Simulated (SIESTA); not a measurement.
Crystal: MgCdS2.

```xyz
4
Lattice="3.8077 0.0000 0.0000 0.0000 3.8077 0.0000 0.0000 0.0000 5.3857" Properties=species:S:1:pos:R:3 pbc="T T T"
Cd    0.0000    0.0000    0.0000
S     1.9038    1.9038    0.0000
S     0.0000    0.0000    2.6929
Mg    1.9038    1.9038    2.6929
```

The cell comes from a database or a generator and needn't be the stable form of this composition.

```yaml
Program: SIESTA 5.4.2
Task: single point
Functional: PBEsol
Potentials_or_basis: PseudoDojo 0.4 standard (PBEsol files)
Basis: DZP (energy shift 0.003 Ry; two zetas on semicore shells)
Grid_cutoff: 800 Ry
Energy_shift: 0.003 Ry
k_mesh: 7 × 7 × 5
Occupations: fermi-dirac, width 0.05 eV
Spin: no spin polarisation
```

On this cell: pressure -2.3 GPa; largest force under 0.003 eV/Å; band gap on the k mesh 0.70 eV, indirect (least direct gap 1.33 eV).

The same run follows on a disturbed copy (atoms moved at random, drawn with an rms of 0.05 Å):

```
Cd S Mg
1.0
     3.80768    0.00000    0.00000
     0.00000    3.80768    0.00000
     0.00000    0.00000    5.38570
Cd S Mg
1 2 1
Direct
  0.00410 0.99131 0.00424
  0.49311 0.50764 0.00070
  0.99878 0.99692 0.49120
  0.49961 0.48946 0.50569
```

Q: What changes?

A: The energy moves by +5.1 meV/atom; pressure -2.1 GPa; largest force 0.340 eV/Å; band gap on the k mesh 0.72 eV, indirect (least direct gap 1.35 eV).

Forces in eV/Å, atoms in the order of the input:
```
Cd  -0.115  0.160 -0.196
S    0.141 -0.214 -0.095
S   -0.028  0.005  0.339
Mg   0.003  0.047 -0.046
```

Stress tensor (GPa, compression positive):
```
-2.11 -0.17 -0.03
-0.17 -2.14  0.04
-0.03  0.04 -2.02
```

Caveats: an odd mesh through Γ misses points on the zone boundary, where band edges often lie; the basis of atomic orbitals isn't converged, which shifts pressures, moduli and gaps.

Cost: of two timed runs behind this (PBEsol single point; inputs of 4 atoms), the shorter took 2.3 min of wall time and the longer 2.4 min, on one thread of AMD EPYC 7571. Launch command: `siesta MgCdS2.fdf > MgCdS2.out 2>&1`. The hosts were shared with other jobs.
